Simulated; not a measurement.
**C4H4Si: single points with varied inputs**

How do the results and run time of C4H4Si respond when the settings are drawn wide?

Method: the settings change from run to run; program: unnamed code, Gaussian basis.

### Step 1. The geometry

The geometry comes from an earlier relaxation with PBE0-D4 in a triple-zeta def2 set; it is a stationary point, not always the lowest conformer.

SMILES `C#C[SiH2]C#C`, 9 atoms, charge 0, spin multiplicity 1.

Atoms are counted from 1 here; the program's logs count them from 0.

Bond lengths: C1–C2 1.205 Å, C1–H6 1.066 Å, C2–Si3 1.821 Å, Si3–C4 1.821 Å, Si3–H7 1.481 Å, Si3–H8 1.481 Å, C4–C5 1.205 Å, C5–H9 1.066 Å. Angles: C2–C1–H6 179.8°, C1–C2–Si3 179.3°, C2–Si3–C4 109.7°, C2–Si3–H7 109.3°, C2–Si3–H8 109.3°, C4–Si3–H7 109.3°, C4–Si3–H8 109.3°, H7–Si3–H8 109.9°, Si3–C4–C5 179.3°, C4–C5–H9 179.8°.

Coordinates:

```mol
C4H4Si
  3D, bonds by distance, orders not assigned

  9  8  0  0  0  0  0  0  0  0999 V2000
    1.9861   -0.0680    1.6930 C   0  0
    1.2450   -0.3182    0.7758 C   0  0
    0.1395   -0.7138   -0.6164 Si  0  0
   -1.2529    0.4596   -0.6484 C   0  0
   -2.1806    1.2287   -0.6817 C   0  0
    2.6396    0.1556    2.5051 H   0  0
    0.8961   -0.6114   -1.8858 H   0  0
   -0.3846   -2.0893   -0.4501 H   0  0
   -2.9998    1.9103   -0.7086 H   0  0
  1  2  8  0
  2  3  8  0
  3  4  8  0
  4  5  8  0
  1  6  8  0
  3  7  8  0
  3  8  8  0
  5  9  8  0
M  END
```

### Step 2. SVWN5/def2-SVP

Set apart from the defaults: atoms shaken by 0.15 Å.

The input, in.yaml:

```yaml
crystal:
  periodic: [false, false, false]
  atoms:
    - {symbol: C, position_ang: [2.195368, -0.099946, 1.772355]}
    - {symbol: C, position_ang: [1.178435, -0.541771, 0.771114]}
    - {symbol: Si, position_ang: [0.210695, -0.891792, -0.515213]}
    - {symbol: C, position_ang: [-1.246603, 0.379188, -0.620194]}
    - {symbol: C, position_ang: [-2.342338, 1.146271, -0.506314]}
    - {symbol: H, position_ang: [2.743487, 0.265352, 2.510806]}
    - {symbol: H, position_ang: [0.796974, -0.770453, -1.904707]}
    - {symbol: H, position_ang: [-0.263762, -2.074069, -0.347026]}
    - {symbol: H, position_ang: [-3.150219, 1.873002, -0.761650]}
basis:
  gaussian: {orbitals: def2-SVP}
hamiltonian: {xc: {name: SVWN5}}
```

Command:

```sh
$ dft run in.yaml --threads 2 --pin off --events-out ev --progress --plain --max-ram 32768MiB --backend cpu
```

The log of the run:

```text
Functional definition: SVWN5
  name "SVWN5"
  cite "Dirac, Proc. Camb. Phil. Soc. 26, 376 (1930) doi:10.1017/S0305004100016108"
  cite "Slater, Phys. Rev. 81, 385 (1951) doi:10.1103/PhysRev.81.385"
  cite "Vosko, Wilk & Nusair, Can. J. Phys. 58, 1200 (1980) doi:10.1139/p80-159"
  exchange = slater_x
  correlation = vwn5_c
1060 factors; their error is unknown
mean field evaluation 1: about -11999.4722 eV, gradient 4.8e1 eV
mean field evaluation 2: about -11975.7269 eV, gradient 9.4e1 eV
mean field evaluation 4: about -12005.9114 eV, gradient 1.1e1 eV
mean field evaluation 8: about -12006.2237 eV, gradient 3.6e0 eV
mean field evaluation 16: about -12006.2096 eV, gradient 2.0e-4 eV
mean field -12006.20957755 eV, -441.2200638739 hartree, gradient 4.7e-5 eV, S^2 0.000000; 0 other end points of the search recorded, 0 dependent functions left out
reference -12006.20961232 eV, -441.2200651517 hartree; 21, 21 occupied and 73, 73 virtual orbitals, 1060 factors
Total energy: -12006.20961232 eV, -441.2200651517 hartree
```

It took 0.91 s on 2 threads, shared host.

### Step 3. revPBE/6-31G

Options: D3(BJ) with three-body dispersion.

The input, in.yaml:

```yaml
crystal:
  periodic: [false, false, false]
  atoms:
    - {symbol: C, position_ang: [1.986064, -0.068009, 1.693040]}
    - {symbol: C, position_ang: [1.245019, -0.318184, 0.775771]}
    - {symbol: Si, position_ang: [0.139517, -0.713752, -0.616364]}
    - {symbol: C, position_ang: [-1.252921, 0.459594, -0.648381]}
    - {symbol: C, position_ang: [-2.180563, 1.228677, -0.681707]}
    - {symbol: H, position_ang: [2.639623, 0.155608, 2.505083]}
    - {symbol: H, position_ang: [0.896061, -0.611380, -1.885802]}
    - {symbol: H, position_ang: [-0.384559, -2.089255, -0.450097]}
    - {symbol: H, position_ang: [-2.999844, 1.910302, -0.708643]}
basis:
  gaussian: {orbitals: 6-31G}
hamiltonian: {xc: {name: revPBE}, dispersion: d3bjatm}
output: {forces: true}
```

Launched as before.

The log of the run:

```text
Functional definition: revPBE
  name "revPBE"
  cite "Zhang & Yang, Phys. Rev. Lett. 80, 890 (1998) doi:10.1103/PhysRevLett.80.890"
  cite "Perdew, Burke & Ernzerhof, Phys. Rev. Lett. 77, 3865 (1996) doi:10.1103/PhysRevLett.77.3865"
  parameter kappa = 1.245
  parameter beta = 0.06672455060314922
  exchange = pbe_x(kappa = kappa, mu = beta*pi^2/3)
  correlation = pbe_c(beta = beta)
776 factors; integrals over basis functions are off by at most 2.1e-4 eV
mean field evaluation 1: about -12075.1400 eV, gradient 4.8e1 eV
mean field evaluation 2: about -12071.1088 eV, gradient 6.0e1 eV
mean field evaluation 4: about -12081.9249 eV, gradient 5.7e0 eV
mean field evaluation 8: about -12082.0088 eV, gradient 2.7e-2 eV
mean field -12082.00878042 eV, -444.0056332007 hartree, gradient 1.2e-5 eV, S^2 0.000000; 0 other end points of the search recorded, 0 dependent functions left out
the calculation of the forces begins
reference -12082.00882332 eV, -444.0056347772 hartree; 21, 21 occupied and 36, 36 virtual orbitals, 776 factors
Total energy: -12082.47180488 eV, -444.0226490357 hartree
Atom 0 at     1.986064    -0.068009     1.693040 Å, force     1.468635     0.505899     1.828376 eV/Å
Atom 1 at     1.245019    -0.318184     0.775771 Å, force    -1.055950    -0.426699    -1.378250 eV/Å
Atom 2 at     0.139517    -0.713752    -0.616364 Å, force     0.032941    -0.183630    -0.158311 eV/Å
Atom 3 at    -1.252921     0.459594    -0.648381 Å, force     1.349338    -1.172786    -0.010036 eV/Å
Atom 4 at    -2.180563     1.228677    -0.681707 Å, force    -1.842306     1.535659    -0.057851 eV/Å
Atom 5 at     2.639623     0.155608     2.505083 Å, force     0.176522     0.064841     0.223990 eV/Å
Atom 6 at     0.896061    -0.611380    -1.885802 Å, force     0.270489     0.003876    -0.474546 eV/Å
Atom 7 at    -0.384559    -2.089255    -0.450097 Å, force    -0.176689    -0.516318     0.030419 eV/Å
Atom 8 at    -2.999844     1.910302    -0.708643 Å, force    -0.222981     0.189158    -0.003790 eV/Å
Dipole moment:    -0.013852     0.075922     0.065812 e Å
```

Run time: 1.5 s. Hardware: 2 threads, shared host.

Largest force 2.399 eV/Å, dipole 0.49 D.

### Step 4. r2SCAN50/def2-mTZVPP

This run has multiplicity 3, atoms shaken by 0.15 Å, D3(BJ) with three-body dispersion.

The input, in.yaml:

```yaml
crystal:
  periodic: [false, false, false]
  atoms:
    - {symbol: C, position_ang: [1.994524, 0.194579, 1.502932]}
    - {symbol: C, position_ang: [1.388272, -0.423781, 0.899038]}
    - {symbol: Si, position_ang: [0.148164, -0.869841, -0.498337]}
    - {symbol: C, position_ang: [-1.205274, 0.442862, -0.568663]}
    - {symbol: C, position_ang: [-2.032647, 1.287672, -1.045106]}
    - {symbol: H, position_ang: [2.657763, -0.015669, 2.401708]}
    - {symbol: H, position_ang: [0.607114, -0.648658, -1.644077]}
    - {symbol: H, position_ang: [-0.283636, -2.063078, -0.265376]}
    - {symbol: H, position_ang: [-2.988189, 1.916158, -0.742461]}
basis:
  gaussian: {orbitals: def2-mTZVPP}
magnetization: {spin_polarized: true, initial_magnetization: 2}
hamiltonian: {xc: {name: r2SCAN50}, dispersion: d3bjatm}
```

Launched as before.

The log of the run:

```text
Functional definition: r2SCAN50
  name "r2SCAN50"
  cite "Bursch, Neugebauer, Ehlert & Grimme, J. Chem. Phys. 156, 134105 (2022) doi:10.1063/5.0086040"
  cite "Furness, Kaplan, Ning, Perdew & Sun, J. Phys. Chem. Lett. 11, 8208 (2020) doi:10.1021/acs.jpclett.0c02405"
  cite "Furness, Kaplan, Ning, Perdew & Sun, J. Phys. Chem. Lett. 11, 9248 (2020) doi:10.1021/acs.jpclett.0c03077"
  parent r2scan
  parameter a = 0.5
  parameter k0 = 0.174
  parameter k1 = 0.065
  parameter a1 = 4.9479
  exchange = (1 - a)*r2scan_x(k0 = k0, k1 = k1, a1 = a1) + a*exact_x
  correlation = r2scan_c
1397 factors; their error is unknown
mean field evaluation 1: about -12064.7362 eV, gradient 4.2e1 eV
mean field evaluation 2: about -12049.4821 eV, gradient 5.8e1 eV
mean field evaluation 4: about -12075.1410 eV, gradient 5.1e0 eV
mean field evaluation 8: about -12075.9185 eV, gradient 4.5e-1 eV
mean field evaluation 16: about -12076.1033 eV, gradient 7.3e-2 eV
mean field evaluation 32: about -12076.1051 eV, gradient 1.8e-4 eV
mean field -12076.10510519 eV, -443.7886771377 hartree, gradient 1.6e-5 eV, S^2 2.008878; 2 other end points of the search recorded, 0 dependent functions left out
reference -12076.10511357 eV, -443.7886774457 hartree; 22, 20 occupied and 101, 103 virtual orbitals, 1397 factors
Total energy: -12076.17802795 eV, -443.7913569996 hartree
```

Run time: 20 s. Hardware: 2 threads, shared host; peak memory 0.61 GiB.

⟨S²⟩ 2.009.

### Step 5. CCSD/6-31G

This run has charge +1, multiplicity 2, correlated electrons set to all.

The input, in.yaml:

```yaml
crystal:
  periodic: [false, false, false]
  atoms:
    - {symbol: C, position_ang: [1.986064, -0.068009, 1.693040]}
    - {symbol: C, position_ang: [1.245019, -0.318184, 0.775771]}
    - {symbol: Si, position_ang: [0.139517, -0.713752, -0.616364]}
    - {symbol: C, position_ang: [-1.252921, 0.459594, -0.648381]}
    - {symbol: C, position_ang: [-2.180563, 1.228677, -0.681707]}
    - {symbol: H, position_ang: [2.639623, 0.155608, 2.505083]}
    - {symbol: H, position_ang: [0.896061, -0.611380, -1.885802]}
    - {symbol: H, position_ang: [-0.384559, -2.089255, -0.450097]}
    - {symbol: H, position_ang: [-2.999844, 1.910302, -0.708643]}
basis:
  gaussian: {orbitals: 6-31G}
total_charge: 1
magnetization: {spin_polarized: true, initial_magnetization: 1}
hamiltonian: {xc: {name: HF}}
correlation: {method: ccsd, electrons: all}
```

Launched as before.

The log of the run:

```text
Functional definition: HF
  name "HF"
  cite "Fock, Z. Phys. 61, 126 (1930) doi:10.1007/BF01340294"
  parent pbe
  exchange = exact_x
  correlation = 0
776 factors; integrals over basis functions are off by at most 2.1e-4 eV
mean field evaluation 1: about -12027.2192 eV, gradient 2.2e1 eV
mean field evaluation 2: about -12027.2413 eV, gradient 2.2e1 eV
mean field evaluation 4: about -12030.8141 eV, gradient 3.1e0 eV
mean field evaluation 8: about -12030.9478 eV, gradient 2.2e-1 eV
mean field evaluation 16: about -12030.9545 eV, gradient 2.1e-2 eV
mean field evaluation 32: about -12027.2179 eV, gradient 2.2e1 eV
mean field evaluation 64: about -12031.1306 eV, gradient 1.1e0 eV
mean field evaluation 96: about -12031.5142 eV, gradient 5.0e-1 eV
mean field evaluation 128: about -12031.5257 eV, gradient 3.6e-3 eV
mean field evaluation 160: about -12031.5477 eV, gradient 2.3e-1 eV
mean field evaluation 192: about -12031.5250 eV, gradient 7.4e-4 eV
mean field evaluation 224: about -12031.5233 eV, gradient 2.0e-1 eV
mean field evaluation 256: about -12028.4121 eV, gradient 1.1e1 eV
mean field evaluation 288: about -12030.7226 eV, gradient 7.6e0 eV
mean field evaluation 320: about -12030.7672 eV, gradient 2.2e-2 eV
mean field evaluation 352: about -12030.1272 eV, gradient 4.1e0 eV
mean field evaluation 384: about -12031.1203 eV, gradient 1.5e-3 eV
mean field evaluation 416: about -12030.6182 eV, gradient 1.2e-1 eV
mean field evaluation 448: about -12030.7473 eV, gradient 5.7e-2 eV
mean field -12031.55974773 eV, -442.1516654451 hartree, gradient 1.7e-6 eV, S^2 0.758249; 20 other end points of the search recorded, 0 dependent functions left out
determinant -12031.55974773 eV, -442.1516654451 hartree, with singles and doubles -12042.91119653 eV, -442.5688234940 hartree
determinant -12031.55967901 eV, -442.1516629196 hartree, with singles and doubles -12042.91113507 eV, -442.5688212354 hartree
determinant -12031.52506916 eV, -442.1503910312 hartree, with singles and doubles -12042.82235747 eV, -442.5655587189 hartree
determinant -12031.52500895 eV, -442.1503888185 hartree, with singles and doubles -12042.82230748 eV, -442.5655568819 hartree
determinant -12031.12033201 eV, -442.1355172152 hartree, with singles and doubles -12042.79737087 eV, -442.5646404783 hartree
determinant -12030.95446874 eV, -442.1294218523 hartree, with singles and doubles -12042.92409554 eV, -442.5692975241 hartree
determinant -12030.76689759 eV, -442.1225287398 hartree, with singles and doubles -12042.54646049 eV, -442.5554196918 hartree
determinant -12030.62102273 eV, -442.1171679377 hartree, with singles and doubles -12042.51525866 eV, -442.5542730457 hartree
determinant -12031.55974773 eV, -442.1516654451 hartree, with singles and doubles -12042.95857644 eV, -442.5705646735 hartree
determinant -12031.55967901 eV, -442.1516629196 hartree, with singles and doubles -12042.95853158 eV, -442.5705630249 hartree
determinant -12031.52506916 eV, -442.1503910312 hartree, with singles and doubles -12042.83449123 eV, -442.5660046263 hartree
determinant -12031.52500895 eV, -442.1503888185 hartree, with singles and doubles -12042.83445375 eV, -442.5660032490 hartree
determinant -12031.12033201 eV, -442.1355172152 hartree, with singles and doubles -12042.79130921 eV, -442.5644177162 hartree
determinant -12030.95446874 eV, -442.1294218523 hartree, with singles and doubles -12042.91670905 eV, -442.5690260754 hartree
determinant -12030.76689759 eV, -442.1225287398 hartree, with singles and doubles -12042.53972304 eV, -442.5551720950 hartree
determinant -12030.62102273 eV, -442.1171679377 hartree, with singles and doubles -12042.51090449 eV, -442.5541130330 hartree
reference -12031.55974773 eV, -442.1516654451 hartree; 21, 20 occupied and 36, 37 virtual orbitals, 776 factors
second order -10.20820276 eV of doubles, -0.00000000 eV of singles
cycle   1  -11.39883104 eV  change   -2.3e-6 eV  update   4.0e-6
Total energy: -12042.95857877 eV, -442.5705647594 hartree
```

Run time: 4 min. Hardware: 2 threads, shared host; peak memory 0.45 GiB.

⟨S²⟩ 0.758, T1 0.044.

### Step 6. RPBE/def2-TZVPP

Set apart from the defaults: multiplicity 3, restricted open-shell orbitals, coordinates scaled by 1.05, D3(BJ) dispersion.

The input, in.yaml:

```yaml
crystal:
  periodic: [false, false, false]
  atoms:
    - {symbol: C, position_ang: [2.085367, -0.071409, 1.777692]}
    - {symbol: C, position_ang: [1.307270, -0.334094, 0.814559]}
    - {symbol: Si, position_ang: [0.146493, -0.749439, -0.647182]}
    - {symbol: C, position_ang: [-1.315567, 0.482574, -0.680800]}
    - {symbol: C, position_ang: [-2.289591, 1.290111, -0.715793]}
    - {symbol: H, position_ang: [2.771604, 0.163388, 2.630337]}
    - {symbol: H, position_ang: [0.940865, -0.641949, -1.980092]}
    - {symbol: H, position_ang: [-0.403787, -2.193718, -0.472602]}
    - {symbol: H, position_ang: [-3.149836, 2.005817, -0.744075]}
basis:
  gaussian: {orbitals: def2-TZVPP}
magnetization: {spin_polarized: false, initial_magnetization: 2}
hamiltonian: {xc: {name: RPBE}, dispersion: d3bj}
output: {forces: true}
```

The command is unchanged.

The log of the run:

```text
Functional definition: RPBE
  name "RPBE"
  cite "Hammer, Hansen & Nørskov, Phys. Rev. B 59, 7413 (1999) doi:10.1103/PhysRevB.59.7413"
  cite "Perdew, Burke & Ernzerhof, Phys. Rev. Lett. 77, 3865 (1996) doi:10.1103/PhysRevLett.77.3865"
  parameter kappa = 0.804
  parameter beta = 0.06672455060314922
  exchange = rpbe_x(kappa = kappa, mu = beta*pi^2/3)
  correlation = pbe_c(beta = beta)
1244 factors; their error is unknown
mean field evaluation 1: about -12065.4959 eV, gradient 7.5e1 eV
mean field evaluation 2: about -11912.3396 eV, gradient 2.0e2 eV
mean field evaluation 4: about -12073.8599 eV, gradient 5.3e1 eV
mean field evaluation 8: about -12083.2156 eV, gradient 5.0e0 eV
mean field evaluation 16: about -12065.4952 eV, gradient 7.5e1 eV
mean field evaluation 32: about -12083.7061 eV, gradient 2.4e-2 eV
mean field evaluation 64: about -12080.0844 eV, gradient 1.8e1 eV
mean field evaluation 96: about -12081.9593 eV, gradient 8.3e0 eV
mean field evaluation 128: about -12083.6594 eV, gradient 3.1e-1 eV
mean field evaluation 160: about -12083.6646 eV, gradient 6.8e-1 eV
mean field evaluation 192: about -12042.5521 eV, gradient 4.7e1 eV
mean field evaluation 224: about -12083.6797 eV, gradient 7.6e-1 eV
mean field evaluation 256: about -12083.5467 eV, gradient 1.3e0 eV
mean field evaluation 288: about -12083.6593 eV, gradient 2.6e-1 eV
mean field -12083.70609586 eV, -444.0680083925 hartree, gradient 1.5e-8 eV, S^2 2.000000; 20 other end points of the search recorded, 0 dependent functions left out
the calculation of the forces begins
reference -12083.70614180 eV, -444.0680100810 hartree; 22, 20 occupied and 200, 202 virtual orbitals, 1244 factors
Total energy: -12084.76702249 eV, -444.1069967270 hartree
Atom 0 at     2.085367    -0.071409     1.777692 Å, force     4.050307     1.467363     5.116908 eV/Å
Atom 1 at     1.307270    -0.334094     0.814559 Å, force    -4.235059    -1.695138    -5.516926 eV/Å
Atom 2 at     0.146493    -0.749439    -0.647182 Å, force     0.527458     0.487187     0.970397 eV/Å
Atom 3 at    -1.315567     0.482574    -0.680800 Å, force    -1.634553     1.145146    -0.274054 eV/Å
Atom 4 at    -2.289591     1.290111    -0.715793 Å, force     1.424247    -1.123114     0.110850 eV/Å
Atom 5 at     2.771604     0.163388     2.630337 Å, force    -1.050636    -0.318691    -1.263649 eV/Å
Atom 6 at     0.940865    -0.641949    -1.980092 Å, force    -0.507308     0.086778     0.800618 eV/Å
Atom 7 at    -0.403787    -2.193718    -0.472602 Å, force     0.219578     0.923363    -0.014588 eV/Å
Atom 8 at    -3.149836     2.005817    -0.744075 Å, force     1.205966    -0.972893     0.070444 eV/Å
Dipole moment:     0.089780     0.094409     0.177194 e Å
```

Wall time 2.7 min (2 threads, shared host); peak memory 0.68 GiB.

Largest force 7.159 eV/Å, dipole 1.06 D.

### Step 7. HSE06/cc-pVDZ

Options: high accuracy.

The input, in.yaml:

```yaml
crystal:
  periodic: [false, false, false]
  atoms:
    - {symbol: C, position_ang: [1.986064, -0.068009, 1.693040]}
    - {symbol: C, position_ang: [1.245019, -0.318184, 0.775771]}
    - {symbol: Si, position_ang: [0.139517, -0.713752, -0.616364]}
    - {symbol: C, position_ang: [-1.252921, 0.459594, -0.648381]}
    - {symbol: C, position_ang: [-2.180563, 1.228677, -0.681707]}
    - {symbol: H, position_ang: [2.639623, 0.155608, 2.505083]}
    - {symbol: H, position_ang: [0.896061, -0.611380, -1.885802]}
    - {symbol: H, position_ang: [-0.384559, -2.089255, -0.450097]}
    - {symbol: H, position_ang: [-2.999844, 1.910302, -0.708643]}
basis:
  gaussian: {orbitals: cc-pVDZ}
hamiltonian: {xc: {name: HSE06}}
accuracy: high
output: {forces: true}
```

Launched as before.

The log of the run:

```text
Functional definition: HSE06
  name "HSE06"
  cite "Heyd, Scuseria & Ernzerhof, J. Chem. Phys. 118, 8207 (2003) doi:10.1063/1.1564060"
  cite "Krukau, Vydrov, Izmaylov & Scuseria, J. Chem. Phys. 125, 224106 (2006) doi:10.1063/1.2404663"
  cite "Heyd & Scuseria, J. Chem. Phys. 120, 7274 (2004) doi:10.1063/1.1668634"
  cite "Ernzerhof & Perdew, J. Chem. Phys. 109, 3313 (1998) doi:10.1063/1.476928"
  cite "Perdew, Burke & Ernzerhof, Phys. Rev. Lett. 77, 3865 (1996) doi:10.1103/PhysRevLett.77.3865"
  parent pbe
  parameter a = 0.25
  parameter omega = 0.11/bohr
  # The whole range is PBE's own exchange, as in plane waves. The composition of these papers is wPBEh.
  exchange = pbe_x - a*pbe_x_sr(omega) + a*exact_x_sr(omega)
  correlation = pbe_c
2068 factors; integrals over basis functions are off by at most 9.4e-9 eV
111 factors; integrals over basis functions are off by at most 1.5e-9 eV
mean field evaluation 1: about -12071.6599 eV, gradient 4.6e1 eV
mean field evaluation 2: about -12071.0679 eV, gradient 4.9e1 eV
mean field evaluation 4: about -12077.7346 eV, gradient 5.2e0 eV
mean field evaluation 8: about -12078.0261 eV, gradient 1.5e-1 eV
mean field evaluation 16: about -12078.0262 eV, gradient 1.5e-5 eV
mean field -12078.02617980 eV, -443.8592753274 hartree, gradient 7.2e-8 eV, S^2 0.000000; 0 other end points of the search recorded, 0 dependent functions left out
the calculation of the forces begins
reference -12078.02618327 eV, -443.8592754549 hartree; 21, 21 occupied and 73, 73 virtual orbitals, 2068 factors
Total energy: -12078.02618327 eV, -443.8592754549 hartree
Atom 0 at     1.986064    -0.068009     1.693040 Å, force     0.618029     0.201014     0.757242 eV/Å
Atom 1 at     1.245019    -0.318184     0.775771 Å, force    -0.567295    -0.199258    -0.709241 eV/Å
Atom 2 at     0.139517    -0.713752    -0.616364 Å, force     0.017888    -0.102215    -0.087490 eV/Å
Atom 3 at    -1.252921     0.459594    -0.648381 Å, force     0.713415    -0.595852     0.018569 eV/Å
Atom 4 at    -2.180563     1.228677    -0.681707 Å, force    -0.770636     0.633029    -0.033933 eV/Å
Atom 5 at     2.639623     0.155608     2.505083 Å, force     0.201071     0.070567     0.251722 eV/Å
Atom 6 at     0.896061    -0.611380    -1.885802 Å, force     0.123533     0.011942    -0.212745 eV/Å
Atom 7 at    -0.384559    -2.089255    -0.450097 Å, force    -0.083282    -0.230960     0.022830 eV/Å
Atom 8 at    -2.999844     1.910302    -0.708643 Å, force    -0.252725     0.211733    -0.006955 eV/Å
Dipole moment:    -0.015943     0.087403     0.075751 e Å
```

It took 7 s on 2 threads, shared host; peak memory 0.37 GiB.

Largest force 0.998 eV/Å, dipole 0.56 D.

(Continued in part 2 of 2.)
